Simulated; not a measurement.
**Ti: other elements on the same sites**

What happens to the structure of Ti under Ti → Sc; Ti → Sn? Each swap replaces an element on all its sites; cell and atoms are relaxed again.

Program: an electronic-structure code. Level of theory: DFT PBE, scalar-relativistic, plane waves, PAW. These are calculated values, not measurements.

2 further runs of the same task are left out: 1 that didn't finish, 1 set aside as unsound or not needed.

## (1) The starting structure

It takes space group P6/mmm (No. 191, hexagonal). Conventional cell: a = 4.580 Å, b = 4.580 Å, c = 2.832 Å, α = 90.00°, β = 90.00°, γ = 120.00°. Around Ti (site symmetry 6/mmm) lie 14 Ti at 2.83 to 3.00 Å. Around Ti (site symmetry -6m2) lie 11 Ti at 2.64 to 3.00 Å.

Structure file:

```cif
data_structure
_symmetry_space_group_name_H-M 'P6/mmm'
_symmetry_Int_Tables_number 191
_cell_length_a 4.5795
_cell_length_b 4.5795
_cell_length_c 2.8322
_cell_angle_alpha 90.000
_cell_angle_beta 90.000
_cell_angle_gamma 120.000
_cell_volume 51.44
loop_
_atom_site_label
_atom_site_type_symbol
_atom_site_symmetry_multiplicity
_atom_site_Wyckoff_symbol
_atom_site_fract_x
_atom_site_fract_y
_atom_site_fract_z
_atom_site_occupancy
Ti1 Ti 1 a 0.00000 0.00000 0.00000 1
Ti2 Ti 2 d 0.33333 0.66667 0.50000 1
```

It goes back to an entry of the Materials Project, which need not be the stable form.

It is the result of an earlier relaxation at this level (volume 17.15 Å³/atom; gap on the mesh: none (metal)).

## (2) The substitution Ti → Sc

Sc starts from the relaxed positions of Ti, with all lengths scaled by 1.043, a guess from tabulated radii.

## (3) A first look at the start (Sc)

input.yaml reads:

```yaml
crystal:
  lattice:
    - [4.77652233, 0.0, 0.0]
    - [-2.388261165, 4.1365896796, 0.0]
    - [0.0, 0.0, 2.9539968666]
  atoms:
    - { symbol: Sc, position: [0.0, 0.0, 0.0] }
    - { symbol: Sc, position: [0.3333333333, 0.6666666667, 0.5] }
    - { symbol: Sc, position: [0.6666666667, 0.3333333333, 0.5] }
basis:
  ecutwfc: 420
kpoints:
  mp_grid: { grid: [6, 6, 6] }
hamiltonian:
  xc: pbe
scf:
  occupations: { method: gaussian, width: 0.1 }
output:
  forces: true
  stress: true
  eigenvalues: true
```

Command:

```sh
$ dft run input.yaml --threads 1 --pin off --max-ram 2560MiB --backend cpu --events-out ev --progress --plain --runs-dir out
```

The log of the run (excerpt; [...] marks lines left out):

```text
[...]
SCF converged after 6 iterations
Free energy (F): -6406.548927 eV
[...]
E sigma→0 (E₀):  -6406.532478 eV
Entropy (-TS):   -0.032898 eV (-10.966 meV/atom)
Fermi energy:    12.218712 eV
[...]
--- Forces (eV/Å), atoms counted from 1 ---
  atom   1  Sc     0.00000000    -0.00000000    -0.00000000
  atom   2  Sc    -0.00000000     0.00000000     0.00000000
  atom   3  Sc    -0.00000000    -0.00000000    -0.00000000
[...]
--- Stress (GPa, compression-positive) ---
       17.180018       0.000000      -0.000000
       -0.000000      17.180018      -0.000000
       -0.000000      -0.000000      18.095060
  P = ⅓ Tr σ = 17.4850 GPa (174.850 kbar)
--- Band table (eV; the first three rows and the last of 28) ---
  k-point 0: bands = ["-36.6600", "-36.4348", "-36.4225", "-15.5658", "-15.5658", "-15.3036", "-15.3036", "-15.0592", "-14.8707", "-14.8001", "-14.7935", "-14.7935", "6.7990", "11.0567", "12.2345", "12.2345", "12.2817", "12.2817", "13.0203", "14.0446", "14.6740"]
[...]
```

It took 1.6 s on 1 thread of Intel Xeon Platinum 8375C at 2.90GHz (Ice Lake), shared host; peak memory 0.38 GiB.

From the probe: pressure 17.5 GPa, largest force 0.00 eV/Å, gap on this mesh none (metal). Stress or forces are large, so a loose relaxation on a coarse mesh comes first.

## (4) A loose first relaxation (Sc)

Edit input.yaml of step 3 so:

```diff
@@ -21 +21,6 @@
   eigenvalues: true
+relax:
+  adjacent_minimum: "off"
+  f_tol: 0.05
+  max_steps: 60
+  cell: { stress_tol: 0.5 }
```

Command:

```sh
$ dft run input.yaml --threads 1 --pin off --max-ram 2560MiB --backend cpu --events-out ev --progress --plain --runs-dir out
```

The log of the run:

```text
Warning: RAYON_NUM_THREADS=1 ignored (pool sized by the plan → 1); use --threads N
Engine: dft, x86_64-unknown-linux-gnu
Pseudopotentials: kind: paw
Pseudopotential: Sc, paw, valence charge 11, recommended cutoff 420 eV (normal), Sc.paw
Functional definition: PBE
  parameter kappa = 0.804
  parameter beta = 0.06672455060314922
  exchange = pbe_x(kappa = kappa, mu = beta*pi^2/3)
  correlation = pbe_c(beta = beta)
Crystal: 3 atoms, lattice volume = 58.367 Å³
Basis set: ecut = 420 eV, 1131 PW (Γ), exchange–correlation on 64×64×40 points (8 copies of the dense FFT grid, shifted against one another)
Bands: 21, of which v1, the nominal top of the filled ones, is band 17 counted from 1 (16 counted from 0)
Symmetry: 24 space group operations
Space group: P6/mmm (ITA 191), of the structure as read, at distance tolerance 3.9e-5 Å
k-points: 28 of 216
Non-local potential: Sc, projectors of the file, l = 0: 3, l = 1: 2, l = 2: 3, l = 3: 1
PAW form: soft (Blöchl's): semilocal exchange-correlation on the pseudo side does not see the compensation charge
PAW one-centre angular grid: Sc, 590 points (default); XC on 64 Gauss nodes
Initial density: superposition of atomic densities (neutral atoms: chi_scale 0, normalization atom), corrected by the library's trained network
Initial wavefunctions: pseudopotential atomic-orbital guess
Functional: x = pbe(κ = 0.804, μ = 0.2195149727645171), c = pbe(β = 0.06672455060314922)
SCF iter   1: F=—  HF=-6406.549241 eV  |F-HF|=—  |Δ(HF+E_count)|=         —  Δρ=4.01e-3  dr2=9.82e-3  ethr=1.77e-3  ⟨swp⟩=3.9  Hψ=2104  notcnv=0
preconditioner: auto → none  [metal: Δε(μ)=0.006 eV  Ē_g=2.553 eV  σ=0.100 eV  W_gap=0.04  n_scr=8 (ndim 8)  ℏωp=14.6 eV  f_vac=0.000  D(μ)=6.66/eV (n_scr^D=82)  sad-step TF]
SCF iter   2: F=—  HF=-6406.548882 eV  |F-HF|=—  |Δ(HF+E_count)|=   3.59e-4  Δρ=2.45e-3  dr2=3.98e-3  ethr=2.98e-5  ⟨swp⟩=1.2  Hψ=818  notcnv=0
SCF iter   3: F=—  HF=-6406.548944 eV  |F-HF|=—  |Δ(HF+E_count)|=   6.27e-5  Δρ=2.11e-4  dr2=3.24e-5  ethr=1.21e-5  ⟨swp⟩=2.0  Hψ=697  notcnv=0
SCF iter   4: F=—  HF=-6406.548928 eV  |F-HF|=—  |Δ(HF+E_count)|=   1.66e-5  Δρ=7.59e-5  dr2=5.90e-6  ethr=9.83e-8  ⟨swp⟩=2.8  Hψ=1011  notcnv=0
SCF iter   5: F=—  HF=-6406.548927 eV  |F-HF|=—  |Δ(HF+E_count)|=   1.04e-6  Δρ=1.68e-5  dr2=2.34e-7  ethr=1.79e-8  ⟨swp⟩=2.0  Hψ=710  notcnv=0
SCF iter   6: F=-6406.548927 eV  HF=-6406.548927 eV  |F-HF|=3.23e-9  |Δ(HF+E_count)|=   5.93e-9  Δρ=2.95e-6  dr2=1.92e-9  ethr=3.03e-10  ⟨swp⟩=4.1  Hψ=1832  notcnv=0
SCF 1 converged in 6 iterations: F = -6406.548927 eV  dr2 = 1.92e-9
relax step   1: F+E_penalty+E_count = -6406.54892685 eV  Δ(F+E_penalty+E_count) = +0.000e0 eV  max|allowed force component| = 1.079e-16 eV/Å  Δτ_max = 0.0000 Å  P = +17.485 GPa  Ω = 58.367 Å³  (6 SCF iters, dr2 threshold 1.00e-7 eV, accepted)
Crystal: 3 atoms, lattice volume = 66.536 Å³
Basis set: ecut = 420 eV, 1301 PW (Γ), exchange–correlation on 64×64×40 points (8 copies of the dense FFT grid, shifted against one another)
Initial density: handed on by an earlier stage of this run
Initial wavefunctions: those handed on with the density
iter 1 solved again at ethr=1.54e-5 eV; its pass at ethr=3.10e-3 eV (dr2=5.07e-3 eV) is discarded
SCF iter   1: F=—  HF=-6407.130461 eV  |F-HF|=—  |Δ(HF+E_count)|=         —  Δρ=2.21e-3  dr2=4.90e-3  ethr=1.54e-5  ⟨swp⟩=1.1  Hψ=3496  notcnv=0
preconditioner: auto → none  [metal: Δε(μ)=0.018 eV  Ē_g=2.391 eV  σ=0.100 eV  W_gap=0.10  n_scr=8 (ndim 8)  ℏωp=13.7 eV  f_vac=0.000  D(μ)=5.91/eV (n_scr^D=68)]
SCF iter   2: F=—  HF=-6407.131395 eV  |F-HF|=—  |Δ(HF+E_count)|=   9.33e-4  Δρ=9.63e-4  dr2=5.28e-4  ethr=1.48e-5  ⟨swp⟩=2.0  Hψ=709  notcnv=0
SCF iter   3: F=—  HF=-6407.131814 eV  |F-HF|=—  |Δ(HF+E_count)|=   4.19e-4  Δρ=4.21e-4  dr2=1.05e-4  ethr=1.60e-6  ⟨swp⟩=2.0  Hψ=712  notcnv=0
SCF iter   4: F=—  HF=-6407.132160 eV  |F-HF|=—  |Δ(HF+E_count)|=   3.46e-4  Δρ=6.09e-5  dr2=3.22e-6  ethr=3.17e-7  ⟨swp⟩=2.0  Hψ=726  notcnv=0
iter 5 did not close the SCF: its close was put off for the readings that it lacked (scf_convergence_deferred on its scf_iter line)
SCF iter   5: F=-6407.132160 eV  HF=-6407.132160 eV  |F-HF|=4.29e-9  |Δ(HF+E_count)|=   6.74e-8  Δρ=9.45e-6  dr2=3.87e-8  ethr=9.75e-9  ⟨swp⟩=3.0  Hψ=1097  notcnv=0
SCF iter   6: F=-6407.132160 eV  HF=-6407.132160 eV  |F-HF|=3.29e-10  |Δ(HF+E_count)|=   1.14e-9  Δρ=1.35e-6  dr2=7.40e-10  ethr=1.17e-10  ⟨swp⟩=2.1  Hψ=1833  notcnv=0
SCF 2 converged in 6 iterations: F = -6407.132160 eV  dr2 = 7.40e-10
relax step   2: F+E_penalty+E_count = -6407.13216020 eV  Δ(F+E_penalty+E_count) = -5.832e-1 eV  max|allowed force component| = 9.252e-17 eV/Å  Δτ_max = 0.0000 Å  P = +6.236 GPa  Ω = 66.536 Å³  energy of the carried Pulay correction = -1.565e-3 eV  (6 SCF iters, dr2 threshold 3.00e-7 eV, accepted)
Crystal: 3 atoms, lattice volume = 72.166 Å³
Basis set: ecut = 420 eV, 1433 PW (Γ), exchange–correlation on 64×64×40 points (8 copies of the dense FFT grid, shifted against one another)
iter 1 solved again at ethr=2.42e-6 eV; its pass at ethr=3.10e-3 eV (dr2=7.99e-4 eV) is discarded
SCF iter   1: F=—  HF=-6407.254886 eV  |F-HF|=—  |Δ(HF+E_count)|=         —  Δρ=1.12e-3  dr2=7.85e-4  ethr=2.42e-6  ⟨swp⟩=1.7  Hψ=3913  notcnv=0
preconditioner: auto → none  [metal: Δε(μ)=0.051 eV  Ē_g=2.283 eV  σ=0.100 eV  W_gap=0.28  n_scr=8 (ndim 8)  ℏωp=13.1 eV  f_vac=0.000  D(μ)=5.64/eV (n_scr^D=56)]
SCF iter   2: F=—  HF=-6407.255263 eV  |F-HF|=—  |Δ(HF+E_count)|=   3.78e-4  Δρ=5.64e-4  dr2=1.44e-4  ethr=2.38e-6  ⟨swp⟩=2.0  Hψ=682  notcnv=0
SCF iter   3: F=—  HF=-6407.255827 eV  |F-HF|=—  |Δ(HF+E_count)|=   5.64e-4  Δρ=2.25e-4  dr2=9.86e-5  ethr=4.38e-7  ⟨swp⟩=2.0  Hψ=727  notcnv=0
SCF iter   4: F=—  HF=-6407.255821 eV  |F-HF|=—  |Δ(HF+E_count)|=   6.25e-6  Δρ=2.94e-5  dr2=1.06e-6  ethr=2.99e-7  ⟨swp⟩=2.0  Hψ=701  notcnv=0
iter 5 did not close the SCF: its close was put off for the readings that it lacked (scf_convergence_deferred on its scf_iter line)
SCF iter   5: F=-6407.255821 eV  HF=-6407.255821 eV  |F-HF|=9.80e-10  |Δ(HF+E_count)|=   2.50e-8  Δρ=6.19e-6  dr2=1.61e-8  ethr=3.20e-9  ⟨swp⟩=2.0  Hψ=728  notcnv=0
SCF iter   6: F=-6407.255821 eV  HF=-6407.255821 eV  |F-HF|=4.73e-11  |Δ(HF+E_count)|=  4.01e-10  Δρ=9.93e-7  dr2=5.53e-10  ethr=4.88e-11  ⟨swp⟩=1.4  Hψ=1836  notcnv=0
SCF 3 converged in 6 iterations: F = -6407.255821 eV  dr2 = 5.53e-10
relax step   3: F+E_penalty+E_count = -6407.25582076 eV  Δ(F+E_penalty+E_count) = -1.237e-1 eV  max|allowed force component| = 1.110e-16 eV/Å  Δτ_max = 0.0000 Å  P = +0.987 GPa  Ω = 72.166 Å³  energy of the carried Pulay correction = -2.470e-3 eV  (6 SCF iters, dr2 threshold 3.00e-7 eV, accepted)
Crystal: 3 atoms, lattice volume = 73.322 Å³
iter 1 solved again at ethr=1.11e-7 eV; its pass at ethr=3.10e-3 eV (dr2=3.65e-5 eV) is discarded
SCF iter   1: F=—  HF=-6407.259110 eV  |F-HF|=—  |Δ(HF+E_count)|=         —  Δρ=2.28e-4  dr2=3.58e-5  ethr=1.11e-7  ⟨swp⟩=2.5  Hψ=3734  notcnv=0
preconditioner: auto → none  [metal: Δε(μ)=0.066 eV  Ē_g=2.260 eV  σ=0.100 eV  W_gap=0.36  n_scr=8 (ndim 8)  ℏωp=13.0 eV  f_vac=0.000  D(μ)=5.71/eV (n_scr^D=68)]
SCF iter   2: F=—  HF=-6407.259518 eV  |F-HF|=—  |Δ(HF+E_count)|=   4.08e-4  Δρ=1.03e-4  dr2=4.51e-6  ethr=1.09e-7  ⟨swp⟩=2.0  Hψ=683  notcnv=0
iter 3 did not close the SCF: its close was put off for the readings that it lacked (scf_convergence_deferred on its scf_iter line)
SCF iter   3: F=-6407.259523 eV  HF=-6407.259523 eV  |F-HF|=2.16e-7  |Δ(HF+E_count)|=   4.76e-6  Δρ=2.20e-5  dr2=2.14e-7  ethr=1.37e-8  ⟨swp⟩=2.0  Hψ=716  notcnv=0
iter 4 did not close the SCF: its close was put off for the readings that it lacked (scf_convergence_deferred on its scf_iter line)
SCF iter   4: F=-6407.259523 eV  HF=-6407.259523 eV  |F-HF|=2.65e-9  |Δ(HF+E_count)|=   2.44e-7  Δρ=2.18e-6  dr2=5.26e-9  ethr=6.49e-10  ⟨swp⟩=2.0  Hψ=724  notcnv=0
iter 5 did not close the SCF: its close was put off for the readings that it lacked (scf_convergence_deferred on its scf_iter line)
SCF iter   5: F=-6407.259523 eV  HF=-6407.259523 eV  |F-HF|=3.73e-9  |Δ(HF+E_count)|=  3.84e-10  Δρ=1.37e-6  dr2=4.35e-9  ethr=1.60e-11  ⟨swp⟩=2.0  Hψ=733  notcnv=0
SCF iter   6: F=-6407.259523 eV  HF=-6407.259523 eV  |F-HF|=6.37e-12  |Δ(HF+E_count)|=  5.64e-10  Δρ=1.78e-7  dr2=2.06e-11  ethr=1.32e-11  ⟨swp⟩=1.0  Hψ=1396  notcnv=0
SCF 4 converged in 6 iterations: F = -6407.259523 eV  dr2 = 2.06e-11
relax step   4: F+E_penalty+E_count = -6407.25952306 eV  Δ(F+E_penalty+E_count) = -3.702e-3 eV  max|allowed force component| = 1.295e-16 eV/Å  Δτ_max = 0.0000 Å  P = +0.098 GPa  Ω = 73.322 Å³  energy of the carried Pulay correction = -2.642e-3 eV  (6 SCF iters, dr2 threshold 3.00e-7 eV, accepted)
Basis set: ecut = 420 eV, 1433 PW (Γ), exchange–correlation on 72×72×48 points (8 copies of the dense FFT grid, shifted against one another)
Initial wavefunctions: pseudopotential atomic-orbital guess (no wavefunctions were taken with the density)
iter 1 solved again at ethr=1.69e-8 eV; its pass at ethr=3.10e-3 eV (dr2=5.59e-6 eV) is discarded
SCF iter   1: F=—  HF=-6407.261272 eV  |F-HF|=—  |Δ(HF+E_count)|=         —  Δρ=2.28e-4  dr2=4.73e-6  ethr=1.69e-8  ⟨swp⟩=2.9  Hψ=3592  notcnv=0
preconditioner: auto → none  [metal: Δε(μ)=0.066 eV  Ē_g=2.260 eV  σ=0.100 eV  W_gap=0.36  n_scr=8 (ndim 8)  ℏωp=13.0 eV  f_vac=0.000  D(μ)=5.70/eV (n_scr^D=68)]
SCF iter   2: F=—  HF=-6407.261287 eV  |F-HF|=—  |Δ(HF+E_count)|=   1.46e-5  Δρ=1.13e-4  dr2=1.12e-6  ethr=1.43e-8  ⟨swp⟩=1.0  Hψ=588  notcnv=0
SCF iter   3: F=—  HF=-6407.261289 eV  |F-HF|=—  |Δ(HF+E_count)|=   2.58e-6  Δρ=8.92e-6  dr2=4.28e-8  ethr=3.39e-9  ⟨swp⟩=2.0  Hψ=683  notcnv=0
iter 4 did not close the SCF: its close was put off for the readings that it lacked (scf_convergence_deferred on its scf_iter line)
SCF iter   4: F=-6407.261289 eV  HF=-6407.261289 eV  |F-HF|=9.37e-10  |Δ(HF+E_count)|=   1.11e-8  Δρ=1.64e-6  dr2=1.78e-9  ethr=1.30e-10  ⟨swp⟩=2.5  Hψ=986  notcnv=0
iter 5 did not close the SCF: its close was put off for the readings that it lacked (scf_convergence_deferred on its scf_iter line)
SCF iter   5: F=-6407.261289 eV  HF=-6407.261289 eV  |F-HF|=7.39e-10  |Δ(HF+E_count)|=  1.75e-10  Δρ=6.65e-7  dr2=8.64e-10  ethr=5.40e-12  ⟨swp⟩=2.0  Hψ=730  notcnv=0
SCF iter   6: F=-6407.261289 eV  HF=-6407.261289 eV  |F-HF|=1.24e-10  |Δ(HF+E_count)|=  8.46e-11  Δρ=2.97e-7  dr2=1.47e-10  ethr=2.62e-12  ⟨swp⟩=2.0  Hψ=1415  notcnv=0
SCF 5 converged in 6 iterations: F = -6407.261289 eV  dr2 = 1.47e-10
relax step   5: F+E_penalty+E_count = -6407.26128923 eV  Δ(F+E_penalty+E_count) = -1.766e-3 eV  max|allowed force component| = 1.665e-16 eV/Å  Δτ_max = 0.0000 Å  P = +0.102 GPa  Ω = 73.322 Å³  stress off target by 1.26e-1 GPa  SCF on the basis re-selected at this cell (its energy is not comparable with the rows above)  (6 SCF iters)
basis re-selected at this cell: Δ(F+E_penalty+E_count) = -1.766e-3 eV, ΔP = +0.004 GPa vs the last step (what re-selecting the basis moved, of the pressure what is left beyond the Pulay correction that the steps carried, after the strain that the cell walked since its last selection, with what the two solves' SCF thresholds leave and, on support functions, any second-order correction that the steps lacked; it is no measure of the basis error at this ecutwfc). The dense FFT grid was sized anew with the basis: this SCF ran on 36×36×24 points, the steps before it on 32×32×20, so part of this shift can come from that change (see relax.cell in the input reference). This SCF's stress stands 1.26e-1 GPa from its target on what of the cell is left free (relax.cell.stress_tol is 5.00e-1 GPa) and its largest allowed force component is 1.67e-16 eV/Å (relax.f_tol is 5.00e-2 eV/Å): within both
SCF converged after 6 iterations
Free energy (F): -6407.261289 eV
Harris-Foulkes:  -6407.261289 eV  (|F-HF|=1.24e-10)
Internal energy: -6407.232800 eV  (E = F + TS)
E sigma→0 (E₀):  -6407.247045 eV
Entropy (-TS):   -0.028489 eV (-9.496 meV/atom)
Fermi energy:    9.322344 eV
--- Per-component energies (eV) ---
  E_band       = -503.758017
  E_kinetic    = 781.349656
  E_local      = -2528.003880  (includes V_loc(G=0)·N_el)
  E_nonlocal   = 250.071176
  E_hartree    = 863.845946
  E_xc         = -312.267553
  E_vxc        = -386.473811  (∫ρ·V_xc dr)
  E_paw        = -2866.616626  (= ΣΔE_a)
  E_vpaw       = -348.393046  (= ΣTr[D̂ρ^β])
  E_aug_tail   = 0.000028  (compensation charges beyond the density's cutoff)
  E_ewald      = -2595.611547
  E_smearing   = -0.028489  (= −TS)
  E_closure    = 0.000000  (closes the sum)
  Σ components = -6407.261289   (vs F -6407.261289, Δ=0.00e0)
--- Forces (eV/Å), atoms counted from 1 ---
  atom   1  Sc     0.00000000     0.00000000     0.00000000
  atom   2  Sc    -0.00000000     0.00000000     0.00000000
  atom   3  Sc     0.00000000    -0.00000000    -0.00000000
  max |Σ_I F_I| component: 4.21e-30 eV/Å
--- Stress (GPa, compression-positive) ---
        0.125754       0.000000       0.000000
       -0.000000       0.125754      -0.000000
        0.000000      -0.000000       0.054561
  P = ⅓ Tr σ = 0.1020 GPa (1.020 kbar)
--- Band table (eV; the first three rows and the last of 28) ---
  k-point 0: bands = ["-40.0956", "-40.0241", "-39.9865", "-18.8523", "-18.8523", "-18.7265", "-18.7265", "-18.6180", "-18.5225", "-18.4748", "-18.4596", "-18.4596", "4.2314", "8.5447", "9.2741", "9.2741", "9.2894", "9.2894", "10.0041", "10.9423", "11.3599"]
  k-point 1: bands = ["-40.0869", "-40.0215", "-39.9811", "-18.8449", "-18.8449", "-18.7096", "-18.7096", "-18.6740", "-18.5765", "-18.5374", "-18.4653", "-18.4653", "4.6979", "8.8037", "9.0753", "9.0753", "9.1511", "9.1511", "10.6291", "11.1210", "11.1210"]
  k-point 2: bands = ["-40.0686", "-40.0173", "-39.9705", "-18.8300", "-18.8300", "-18.7844", "-18.6831", "-18.6719", "-18.6719", "-18.6608", "-18.4807", "-18.4807", "5.9592", "8.6588", "8.6588", "8.8463", "8.9123", "8.9123", "11.0474", "11.0474", "11.1669"]
  k-point 27: bands = ["-40.0160", "-40.0120", "-40.0120", "-18.9224", "-18.8203", "-18.8203", "-18.6643", "-18.6585", "-18.6585", "-18.6171", "-18.6171", "-18.4466", "7.7964", "8.6699", "8.6699", "8.8292", "8.8292", "9.0263", "10.6488", "10.6488", "10.8713"]
--- Relaxed structure (4 steps of the walk, 4 accepted, 1 SCFs on fresh bases) ---
  F+E_penalty+E_count = -6407.26128923 eV   max|allowed force component| = 1.665e-16 eV/Å   (the final SCF, on the basis selected at the relaxed cell)
  cell:  # Å, volume = 73.3222 Å³
    - [5.120190106792323, -1.501976768387178e-33, 0.0]
    - [-2.5600950533961613, 4.434214704687909, -1.3692105655972123e-34]
    - [-1.4666587819213756e-34, -9.777725212809168e-35, 3.2294801125333157]
  atoms:
    - { symbol: Sc, position: [-9.053455114114087e-35, -1.8106044209584979e-35, 4.7978401526517373e-35] }
    - { symbol: Sc, position: [0.33333333333333326, 0.6666666666666665, 0.5] }
    - { symbol: Sc, position: [0.6666666666666665, 0.33333333333333326, 0.5] }
```

Wall time 12 s (1 thread of Intel Xeon Platinum 8375C at 2.90GHz (Ice Lake), shared host); peak memory 0.42 GiB.

Step by step:

```
step  energy from step 1 (eV/cell)  largest force component (eV/Å)  pressure (GPa)  volume (Å³)
   1                        0.0000                          0.0000           17.49        58.37
   2                       -0.5832                          0.0000            6.24        66.54
   3                       -0.7069                          0.0000            0.99        72.17
   4                       -0.7106                          0.0000            0.10        73.32
   5                       -0.7124                          0.0000            0.10        73.32
```

Step 1 is the start. Step 5 repeats the geometry before it on a plane-wave basis chosen anew for that cell, so its energy need not be comparable with the rows above.

|  | before | after | change |
| --- | --- | --- | --- |
| a (Å) | 4.777 | 5.120 | +7.2 % |
| b (Å) | 4.777 | 5.120 | +7.2 % |
| c (Å) | 2.954 | 3.229 | +9.3 % |
| volume (Å³/atom) | 19.46 | 24.44 | +25.6 % |
| shortest distance (Å) | 2.758 | 2.956 | +7.2 % |
| space group (0.01 Å) | P6/mmm | P6/mmm | same |

The run keeps the 24 symmetry operations of the start, so it could not have lowered the symmetry.

## (5) The relaxation (Sc)

input.yaml reads:

```yaml
crystal:
  lattice:
    - [5.1201901068, 0.0, 0.0]
    - [-2.5600950534, 4.4342147047, 0.0]
    - [0.0, 0.0, 3.2294801125]
  atoms:
    - { symbol: Sc, position: [0.0, 0.0, 0.0] }
    - { symbol: Sc, position: [0.3333333333, 0.6666666667, 0.5] }
    - { symbol: Sc, position: [0.6666666667, 0.3333333333, 0.5] }
basis:
  ecutwfc: 420
kpoints:
  mp_grid: { grid: [12, 12, 14] }
hamiltonian:
  xc: pbe
scf:
  occupations: { method: gaussian, width: 0.1 }
output:
  forces: true
  stress: true
  eigenvalues: true
relax:
  adjacent_minimum: "off"
  f_tol: 0.01
  max_steps: 60
  cell: { stress_tol: 0.1 }
```

Command:

```sh
$ dft run input.yaml --threads 1 --pin off --max-ram 2560MiB --backend cpu --events-out ev --progress --plain --runs-dir out
```

The log of the run (excerpt; [...] marks lines left out):

```text
Warning: RAYON_NUM_THREADS=1 ignored (pool sized by the plan → 1); use --threads N
[...]
[... 3 set-up lines as earlier in the session ...]
[...]
Crystal: 3 atoms, lattice volume = 73.322 Å³
Basis set: ecut = 420 eV, 1433 PW (Γ), exchange–correlation on 72×72×48 points (8 copies of the dense FFT grid, shifted against one another)
[...]
  cell:  # Å, volume = 73.4703 Å³
    - [5.122160415796676, 0.0, 7.853444475300893e-35]
    - [-2.561080207898338, 4.435921042338985, -5.260810262398837e-36]
    - [4.953437708085935e-35, 2.4767188540429677e-35, 3.233513336333612]
  atoms:
    - { symbol: Sc, position: [-9.130715885126001e-36, 4.8353583186410585e-36, 6.434446986835036e-86] }
    - { symbol: Sc, position: [0.3333333333333333, 0.6666666666666666, 0.49999999999999994] }
    - { symbol: Sc, position: [0.6666666666666666, 0.3333333333333333, 0.49999999999999994] }
```

Wall time 33 s (1 thread of Intel Xeon Platinum 8375C at 2.90GHz (Ice Lake), shared host); peak memory 0.52 GiB.

Step by step:

```csv
step,E - E(step 1) (eV/cell),largest force component (eV/Å),pressure (GPa),volume (Å³)
1,0.0000,0.0000,0.08,73.32
2,0.0000,0.0000,-0.03,73.47
3,0.0000,0.0000,-0.03,73.47
```

Step 1 is the start. Step 3 repeats the geometry before it on a plane-wave basis chosen anew for that cell, so its energy need not be comparable with the rows above.

|  | before | after | change |
| --- | --- | --- | --- |
| a (Å) | 5.120 | 5.122 | 0.0 % |
| b (Å) | 5.120 | 5.122 | 0.0 % |
| c (Å) | 3.229 | 3.234 | +0.1 % |
| volume (Å³/atom) | 24.44 | 24.49 | +0.2 % |
| shortest distance (Å) | 2.956 | 2.957 | 0.0 % |
| space group (0.01 Å) | P6/mmm | P6/mmm | same |

The run keeps the 24 symmetry operations of the start, so it could not have lowered the symmetry.

## (6) Ti → Sn: the starting cell

The start of Sn: fractional positions of relaxed Ti, cell scaled by 0.908, a guess from tabulated radii.

(Continued in part 2 of 3.)
